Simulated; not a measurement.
**CH5NOSeSi: one molecule under many settings**

How do the results and run time of CH5NOSeSi respond when the settings are drawn wide?

Program: an electronic-structure code, Gaussian basis. Level of theory: the settings change from run to run. These are calculated values, not measurements.

## Step 1: The molecule

The geometry comes from an earlier relaxation with PBE0-D4 in a triple-zeta def2 set; it is a stationary point, not always the lowest conformer.

SMILES `N[SiH2]C(O)=[Se]`, 10 atoms, charge 0, spin multiplicity 1.

Atoms are counted from 1 here; the program's logs count them from 0.

Bond lengths: N1–Si2 1.701 Å, N1–H6 1.008 Å, N1–H7 1.006 Å, Si2–C3 1.901 Å, Si2–H8 1.485 Å, Si2–H9 1.492 Å, C3–O4 1.324 Å, C3–Se5 1.776 Å, O4–H10 0.973 Å. Angles: Si2–N1–H6 119.4°, Si2–N1–H7 122.0°, H6–N1–H7 113.0°, N1–Si2–C3 107.2°, N1–Si2–H8 109.9°, N1–Si2–H9 117.6°, C3–Si2–H8 110.3°, C3–Si2–H9 103.7°, H8–Si2–H9 107.9°, Si2–C3–O4 114.4°, Si2–C3–Se5 122.5°, O4–C3–Se5 123.0°, C3–O4–H10 108.5°.

## Step 2: SVWN5/6-31G*

The input, in.yaml:

```yaml
crystal:
  periodic: [false, false, false]
  atoms:
    - {symbol: N, position_ang: [0.045069, 1.162060, 1.386606]}
    - {symbol: Si, position_ang: [-0.780027, 0.300228, 0.174317]}
    - {symbol: C, position_ang: [0.505328, -0.774800, -0.723356]}
    - {symbol: O, position_ang: [-0.007558, -1.797904, -1.388627]}
    - {symbol: Se, position_ang: [2.236411, -0.377007, -0.743416]}
    - {symbol: H, position_ang: [0.970998, 1.514908, 1.200908]}
    - {symbol: H, position_ang: [-0.442144, 1.689547, 2.090733]}
    - {symbol: H, position_ang: [-1.828948, -0.553297, 0.787020]}
    - {symbol: H, position_ang: [-1.412110, 1.087983, -0.923906]}
    - {symbol: H, position_ang: [0.712991, -2.251718, -1.860279]}
basis:
  gaussian: {orbitals: "6-31G*"}
hamiltonian: {xc: {name: SVWN5}}
```

Started as:

```console
> dft run in.yaml --threads 4 --pin off --events-out ev --progress --plain --max-ram 10444MiB
```

The log of the run:

```text
Functional definition: SVWN5
  name "SVWN5"
  cite "Dirac, Proc. Camb. Phil. Soc. 26, 376 (1930) doi:10.1017/S0305004100016108"
  cite "Slater, Phys. Rev. 81, 385 (1951) doi:10.1103/PhysRev.81.385"
  cite "Vosko, Wilk & Nusair, Can. J. Phys. 58, 1200 (1980) doi:10.1139/p80-159"
  exchange = slater_x
  correlation = vwn5_c
1276 factors; their error is unknown
mean field evaluation 1: about -77701.9237 eV, gradient 7.7e1 eV
mean field evaluation 2: about -77658.0360 eV, gradient 1.5e2 eV
mean field evaluation 4: about -77712.5267 eV, gradient 2.2e1 eV
mean field evaluation 8: about -77713.6701 eV, gradient 1.9e-1 eV
mean field evaluation 16: about -77713.5757 eV, gradient 1.5e-4 eV
mean field -77713.57568006 eV, -2855.9212300886 hartree, gradient 3.9e-5 eV, S^2 0.000000; 0 other end points of the search recorded, 0 dependent functions left out
reference -77713.57571372 eV, -2855.9212313257 hartree; 37, 37 occupied and 72, 72 virtual orbitals, 1276 factors
Total energy: -77713.57571372 eV, -2855.9212313257 hartree
```

It took 0.65 s on 4 threads of Arm Neoverse V1, shared host.

## Step 3: rPW86-PBE/6-31G

This run has D3(BJ) dispersion, high accuracy.

Changes to in.yaml since step 2:

```diff
@@ -14,3 +14,5 @@
 basis:
-  gaussian: {orbitals: "6-31G*"}
-hamiltonian: {xc: {name: SVWN5}}
+  gaussian: {orbitals: 6-31G}
+hamiltonian: {xc: {name: rPW86-PBE}, dispersion: d3bj}
+accuracy: high
+output: {forces: true}
```

Same command.

The log of the run (excerpt; [...] marks lines left out):

```text
Functional definition: rPW86-PBE
  name "rPW86-PBE"
  cite "Murray, Lee & Langreth, J. Chem. Theory Comput. 5, 2754 (2009) doi:10.1021/ct900365q"
  cite "Perdew, Burke & Ernzerhof, Phys. Rev. Lett. 77, 3865 (1996) doi:10.1103/PhysRevLett.77.3865"
  parent pbe
[...]
1795 factors; integrals over basis functions are off by at most 7.1e-9 eV
[...]
mean field -77909.65244942 eV, -2863.1269184571 hartree, gradient 1.6e-8 eV, S^2 0.000000; 0 other end points of the search recorded, 0 dependent functions left out
[...]
reference -77909.65246204 eV, -2863.1269189208 hartree; 37, 37 occupied and 42, 42 virtual orbitals, 1795 factors
Total energy: -77909.91358860 eV, -2863.1365151451 hartree
Atom 0 at     0.045069     1.162060     1.386606 Å, force     0.662646     1.073561     0.927967 eV/Å
Atom 1 at    -0.780027     0.300228     0.174317 Å, force    -0.895611    -0.884096    -0.860494 eV/Å
Atom 2 at     0.505328    -0.774800    -0.723356 Å, force    -0.435778     1.194749     0.921113 eV/Å
Atom 3 at    -0.007558    -1.797904    -1.388627 Å, force    -1.585394    -1.006252    -0.445535 eV/Å
Atom 4 at     2.236411    -0.377007    -0.743416 Å, force     1.784586     0.428596     0.019906 eV/Å
Atom 5 at     0.970998     1.514908     1.200908 Å, force     0.502272     0.023893     0.013196 eV/Å
Atom 6 at    -0.442144     1.689547     2.090733 Å, force    -0.181834     0.066921     0.474088 eV/Å
Atom 7 at    -1.828948    -0.553297     0.787020 Å, force    -0.339391    -0.253578     0.152746 eV/Å
Atom 8 at    -1.412110     1.087983    -0.923906 Å, force    -0.236749     0.253657    -0.416797 eV/Å
Atom 9 at     0.712991    -2.251718    -1.860279 Å, force     0.725252    -0.897450    -0.786189 eV/Å
Dipole moment:    -0.169967     0.090965     0.017664 e Å
```

Wall time 7.5 s (4 threads of Arm Neoverse V1, shared host).

Largest force 1.930 eV/Å, dipole 0.93 D.

## Step 4: revPBE0/def2-TZVP

Set apart from the defaults: finite nuclei.

Changes to in.yaml since step 3:

```diff
@@ -14,5 +14,3 @@
 basis:
-  gaussian: {orbitals: 6-31G}
-hamiltonian: {xc: {name: rPW86-PBE}, dispersion: d3bj}
-accuracy: high
-output: {forces: true}
+  gaussian: {orbitals: def2-TZVP, nuclear_model: gaussian}
+hamiltonian: {xc: {name: revPBE0}}
```

Same command.

The log of the run (excerpt; [...] marks lines left out):

```text
Functional definition: revPBE0
  name "revPBE0"
  cite "Zhang & Yang, Phys. Rev. Lett. 80, 890 (1998) doi:10.1103/PhysRevLett.80.890"
  cite "Adamo & Barone, J. Chem. Phys. 110, 6158 (1999) doi:10.1063/1.478522"
  cite "Perdew, Burke & Ernzerhof, Phys. Rev. Lett. 77, 3865 (1996) doi:10.1103/PhysRevLett.77.3865"
[...]
1386 factors; their error is unknown
[...]
mean field -77876.76170116 eV, -2861.9182057527 hartree, gradient 5.4e-5 eV, S^2 0.000000; 0 other end points of the search recorded, 0 dependent functions left out
reference -77876.76173977 eV, -2861.9182071715 hartree; 37, 37 occupied and 171, 171 virtual orbitals, 1386 factors
Total energy: -77876.76173977 eV, -2861.9182071715 hartree
```

Run time: 2.7 s. Hardware: 4 threads of Arm Neoverse V1, shared host.

## Step 5: HSE06/aug-cc-pVDZ

Options: coordinates scaled by 1.05, the search for lower states set to light.

The input, in.yaml:

```yaml
crystal:
  periodic: [false, false, false]
  atoms:
    - {symbol: N, position_ang: [0.047322, 1.220163, 1.455936]}
    - {symbol: Si, position_ang: [-0.819029, 0.315240, 0.183033]}
    - {symbol: C, position_ang: [0.530595, -0.813540, -0.759524]}
    - {symbol: O, position_ang: [-0.007936, -1.887799, -1.458058]}
    - {symbol: Se, position_ang: [2.348232, -0.395858, -0.780587]}
    - {symbol: H, position_ang: [1.019548, 1.590654, 1.260953]}
    - {symbol: H, position_ang: [-0.464251, 1.774024, 2.195270]}
    - {symbol: H, position_ang: [-1.920396, -0.580962, 0.826371]}
    - {symbol: H, position_ang: [-1.482715, 1.142382, -0.970102]}
    - {symbol: H, position_ang: [0.748641, -2.364304, -1.953293]}
basis:
  gaussian: {orbitals: aug-cc-pVDZ}
hamiltonian: {xc: {name: HSE06}}
scf: {lower_state_search: light}
output: {forces: true}
```

The command is unchanged.

The log of the run (excerpt; [...] marks lines left out):

```text
Functional definition: HSE06
  name "HSE06"
  cite "Heyd, Scuseria & Ernzerhof, J. Chem. Phys. 118, 8207 (2003) doi:10.1063/1.1564060"
  cite "Krukau, Vydrov, Izmaylov & Scuseria, J. Chem. Phys. 125, 224106 (2006) doi:10.1063/1.2404663"
  cite "Heyd & Scuseria, J. Chem. Phys. 120, 7274 (2004) doi:10.1063/1.1668634"
  cite "Ernzerhof & Perdew, J. Chem. Phys. 109, 3313 (1998) doi:10.1063/1.476928"
  cite "Perdew, Burke & Ernzerhof, Phys. Rev. Lett. 77, 3865 (1996) doi:10.1103/PhysRevLett.77.3865"
  parent pbe
[...]
  # The whole range is PBE's own exchange, as in plane waves. The composition of these papers is wPBEh.
[...]
1793 factors; integrals over basis functions are off by at most 8.5e-4 eV
226 factors; integrals over basis functions are off by at most 6.5e-7 eV
[...]
Atom 0 at     0.047322     1.220163     1.455936 Å, force     0.239254     0.635279     0.043980 eV/Å
Atom 1 at    -0.819029     0.315240     0.183033 Å, force     0.203140     0.012268     0.045442 eV/Å
Atom 2 at     0.530595    -0.813540    -0.759524 Å, force     0.589226    -0.687528    -0.656511 eV/Å
Atom 3 at    -0.007936    -1.887799    -1.458058 Å, force     2.236889     0.986522     0.302783 eV/Å
Atom 4 at     2.348232    -0.395858    -0.780587 Å, force    -2.256297    -0.572094    -0.009759 eV/Å
Atom 5 at     1.019548     1.590654     1.260953 Å, force    -1.728577    -0.596683     0.259930 eV/Å
Atom 6 at    -0.464251     1.774024     2.195270 Å, force     0.846271    -0.932234    -1.394258 eV/Å
Atom 7 at    -1.920396    -0.580962     0.826371 Å, force     0.765915     0.583964    -0.382100 eV/Å
Atom 8 at    -1.482715     1.142382    -0.970102 Å, force     0.455234    -0.508221     0.731197 eV/Å
Atom 9 at     0.748641    -2.364304    -1.953293 Å, force    -1.351053     1.078727     1.059296 eV/Å
Dipole moment:    -0.224670     0.072880     0.058200 e Å
```

Wall time 6 s (4 threads of Arm Neoverse V1, shared host); peak memory 0.65 GiB.

Largest force 2.463 eV/Å, dipole 1.17 D.

## Step 6: PBEsol/cc-pVTZ-DK

Set apart from the defaults: atoms shaken by 0.03 Å, high accuracy.

The input, in.yaml:

```yaml
crystal:
  periodic: [false, false, false]
  atoms:
    - {symbol: N, position_ang: [0.113963, 1.161056, 1.367923]}
    - {symbol: Si, position_ang: [-0.790106, 0.323318, 0.200838]}
    - {symbol: C, position_ang: [0.501622, -0.821550, -0.732620]}
    - {symbol: O, position_ang: [-0.009716, -1.785048, -1.363325]}
    - {symbol: Se, position_ang: [2.254030, -0.347368, -0.711370]}
    - {symbol: H, position_ang: [0.943138, 1.492262, 1.190144]}
    - {symbol: H, position_ang: [-0.470194, 1.650698, 2.127028]}
    - {symbol: H, position_ang: [-1.822371, -0.499804, 0.780309]}
    - {symbol: H, position_ang: [-1.468334, 1.143680, -0.913256]}
    - {symbol: H, position_ang: [0.691432, -2.206851, -1.815689]}
basis:
  gaussian: {orbitals: cc-pVTZ-DK}
hamiltonian: {xc: {name: PBEsol}}
accuracy: high
```

Same command.

The log of the run:

```text
Functional definition: PBEsol
  name "PBEsol"
  cite "Perdew et al., Phys. Rev. Lett. 100, 136406 (2008) doi:10.1103/PhysRevLett.100.136406"
  cite "Perdew, Burke & Ernzerhof, Phys. Rev. Lett. 77, 3865 (1996) doi:10.1103/PhysRevLett.77.3865"
  parent pbesol
  exchange = pbesol_x
  correlation = pbesol_c
4154 factors; integrals over basis functions are off by at most 8.7e-9 eV
mean field evaluation 1: about -78562.7911 eV, gradient 9.2e1 eV
mean field evaluation 2: about -78499.7511 eV, gradient 1.8e2 eV
mean field evaluation 4: about -78577.0450 eV, gradient 2.8e1 eV
mean field evaluation 8: about -78578.8485 eV, gradient 2.5e-1 eV
mean field evaluation 16: about -78578.8428 eV, gradient 1.0e-4 eV
mean field -78578.84284297 eV, -2887.7192118264 hartree, gradient 3.4e-8 eV, S^2 0.000000; 0 other end points of the search recorded, 0 dependent functions left out
reference -78578.84284692 eV, -2887.7192119717 hartree; 37, 37 occupied and 200, 200 virtual orbitals, 4154 factors
Total energy: -78578.84284692 eV, -2887.7192119717 hartree
Relativity: scalar
```

Wall time 13 s (4 threads of Arm Neoverse V1, shared host); peak memory 1.4 GiB.

(Part 1 of 2 ends here.)
